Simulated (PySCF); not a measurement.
# UB2PLYP/cc-pVTZ run of CaCl (calcium monochloride)

What is the vertical doublet–quartet gap of CaCl (calcium monochloride) at UB2PLYP/cc-pVTZ? 

The results are computed with PySCF 2.14.0.

5 further runs of the same task are left out: 1 that didn't finish, 4 set aside as unsound or not needed.

## Step 1: The system as given

The species is CaCl (2 atoms), meant as a doublet with charge 0. As SMILES, `[Cl][Ca]`. The shape comes from GFN2-xTB, which is rough for such elements, and wasn't checked as a minimum.

Bond lengths: Cl1–Ca2 2.364 Å.

## Step 2: A single-point energy at UB2PLYP/cc-pVTZ

File calc.py:

```python
from pyscf import gto, dft, mp

system = gto.M(
    atom='''
Cl       0.000000       0.000000       0.000000
Ca       0.000000       0.000000       2.364380
''',
    spin=1,
    basis='cc-pvtz',
    max_memory=1860,
    verbose=3,
)

mf = dft.UKS(system)
mf.xc = '0.53*HF + 0.47*B88, 0.73*LYP'
mf.grids.level = 5
mf.conv_tol = 1e-10
mf.kernel()
if not mf.converged:
    mf = mf.newton().run(mf.mo_coeff, mf.mo_occ)

pt = mp.MP2(mf, frozen=10).run()
etot = mf.e_tot + 0.27 * pt.e_corr
print('PT2 part  %.8f' % (0.27 * pt.e_corr))
print('E(%s) = %.9f' % ('B2PLYP', etot))
```

The run is started by

```bash
OMP_NUM_THREADS=1 python calc.py
```

Log:

```text
WARN: HOMO -0.140757752141178 >= LUMO -0.14075775214118

converged SCF energy = -1137.47951434997  <S^2> = 0.75022229  2S+1 = 2.0002223
E(UMP2) = -1137.92354773661  E_corr = -0.444033386647491
E(SCS-UMP2) = -1137.90338799965  E_corr = -0.423873649681341
PT2 part  -0.11988901
E(B2PLYP) = -1137.599403364
```

Wall time 12 s (1 thread of Arm Neoverse V1, shared host); peak memory 0.36 GiB.

## Step 3: The quartet, same level

File input.xyz:

```xyz
2

Cl     0.000000     0.000000     0.000000
Ca     0.000000     0.000000     2.364380
```

File input.py:

```python
from pyscf import gto, dft, mp

molecule = gto.M(
    atom='input.xyz',
    verbose=4,
    max_memory=1860,
    basis='cc-pvtz',
    charge=0,
    spin=3,
)

ks = dft.UKS(molecule, xc='0.53*HF + 0.47*B88, 0.73*LYP')
ks.grids.level = 5
ks.conv_tol = 1e-10
ks.kernel()
if not ks.converged:
    ks = ks.newton().run(ks.mo_coeff, ks.mo_occ)

pt = mp.MP2(ks, frozen=10).run()
energy = ks.e_tot + 0.27 * pt.e_corr
print('PT2 part  %.8f' % (0.27 * pt.e_corr))
print('E = %.10f Eh' % energy)
```

The run is started by

```bash
OMP_NUM_THREADS=1 python input.py
```

Log:

```text
PySCF version 2.14.0

[INPUT] num. atoms = 2
[INPUT] num. electrons = 37
[INPUT] charge = 0
[INPUT] spin (= nelec alpha-beta = 2S) = 3
[INPUT] symmetry False subgroup None
[INPUT] Mole.unit = angstrom
[INPUT] Symbol           X                Y                Z      unit          X                Y                Z       unit  Magmom
[INPUT]  1 Cl     0.000000000000   0.000000000000   0.000000000000 AA    0.000000000000   0.000000000000   0.000000000000 Bohr   0.0
[INPUT]  2 Ca     0.000000000000   0.000000000000   2.364380000000 AA    0.000000000000   0.000000000000   4.468030654399 Bohr   0.0

nuclear repulsion = 76.09616546951
number of shells = 19
number of NR pGTOs = 158
number of NR cGTOs = 77
basis = cc-pvtz
ecp = {}

******** <class 'pyscf.dft.uks.UKS'> ********
method = UKS
initial guess = minao
damping factor = 0
level_shift factor = 0
DIIS = <class 'pyscf.scf.diis.CDIIS'>
diis_start_cycle = 1
diis_space = 8
diis_damp = 0
SCF conv_tol = 1e-10
SCF conv_tol_grad = None
SCF max_cycles = 50
direct_scf = True
direct_scf_tol = 1e-13
number electrons alpha = 20  beta = 17
XC library pyscf.dft.libxc version 7.0.0
    S. Lehtola, C. Steigemann, M. J.T. Oliveira, and M. A.L. Marques.,  SoftwareX 7, 1–5 (2018)
XC functionals = 0.53*HF + 0.47*B88, 0.73*LYP
    A. D. Becke.,  Phys. Rev. A 38, 3098 (1988)
    C. Lee, W. Yang, and R. G. Parr.,  Phys. Rev. B 37, 785 (1988)
    B. Miehlich, A. Savin, H. Stoll, and H. Preuss.,  Chem. Phys. Lett. 157, 200 (1989)
radial grids:
    Treutler-Ahlrichs [JCP 102, 346 (1995); DOI:10.1063/1.469408] (M4) radial grids

becke partition: Becke, JCP 88, 2547 (1988); DOI:10.1063/1.454033
pruning grids: <function nwchem_prune>
grids dens level: 5
symmetrized grids: False
atomic radii adjust function: <function treutler_atomic_radii_adjust>
small_rho_cutoff = 0
Set gradient conv threshold to 1e-05
tot grids = 87784
init E= -1137.44588687738

[... the frontier-level lines of each cycle are left out ...]
[... 1 line left out ...]
[... 1 line left out ...]
[... 5 lines left out ...]
[... 5 lines left out ...]
[... 5 lines left out ...]
[... 5 lines left out ...]
[... 5 lines left out ...]
[... 5 lines left out ...]
[... 5 lines left out ...]
[... 5 lines left out ...]
[... 5 lines left out ...]
[... 5 lines left out ...]
[... 5 lines left out ...]
[... 5 lines left out ...]

cycle= 13 E= -1137.24207922119  delta_E= -1.39e-05  |g|= 0.000289  |ddm|= 0.0223


cycle= 14 E= -1137.24208238316  delta_E= -3.16e-06  |g|= 0.0001  |ddm|= 0.0159


cycle= 15 E= -1137.24208257114  delta_E= -1.88e-07  |g|= 4.22e-05  |ddm|= 0.0026


cycle= 16 E= -1137.24208258627  delta_E= -1.51e-08  |g|= 3.44e-05  |ddm|= 0.000525


cycle= 17 E= -1137.24208259615  delta_E= -9.88e-09  |g|= 1.12e-05  |ddm|= 0.000595


cycle= 18 E= -1137.24208259717  delta_E= -1.02e-09  |g|= 2.83e-06  |ddm|= 0.000195


cycle= 19 E= -1137.24208259723  delta_E= -6.23e-11  |g|= 1.35e-06  |ddm|= 2.41e-05


Extra cycle  E= -1137.24208259724  delta_E= -1.09e-11  |g|= 8.63e-07  |ddm|= 5.86e-06
converged SCF energy = -1137.24208259724  <S^2> = 3.755253  2S+1 = 4.0026256

******** <class 'pyscf.mp.ump2.UMP2'> ********
nocc = (np.int64(10), np.int64(7)), nmo = (67, 67)
frozen orbitals 10
E(UMP2) = -1137.63824781968  E_corr = -0.396165222442683
E(SCS-UMP2) = -1137.62085180702  E_corr = -0.378769209777271
E_corr(same-spin) = -0.111495065946864
E_corr(oppo-spin) = -0.284670156495819
PT2 part  -0.10696461
E = -1137.3490472073 Eh
```

Wall time 18 s (1 thread of Arm Neoverse V1, shared host); peak memory 0.37 GiB.

## Step 4: Results

At UB2PLYP/cc-pVTZ, 10 core orbitals frozen:

| quantity | value |
| --- | --- |
| doublet: total energy | -1137.59940 Eh |
| doublet: dipole moment (SCF part) | 3.71 D |
| doublet: HOMO energy (SCF part's orbitals) (highest over α and β) | -4.86 eV |
| doublet: LUMO energy (SCF part's orbitals) (lowest over α and β) | -1.45 eV |
| doublet: ⟨S²⟩ | 0.750 |
| quartet: total energy | -1137.34905 Eh |
| quartet: dipole moment (SCF part) | 3.27 D |
| quartet: HOMO energy (SCF part's orbitals) (highest over α and β) | -2.95 eV |
| quartet: ⟨S²⟩ | 3.755 |
| vertical energy of the quartet above the doublet | 6.813 eV |

In words: At this shape the quartet lies 6.81 eV (157 kcal/mol) above the doublet.
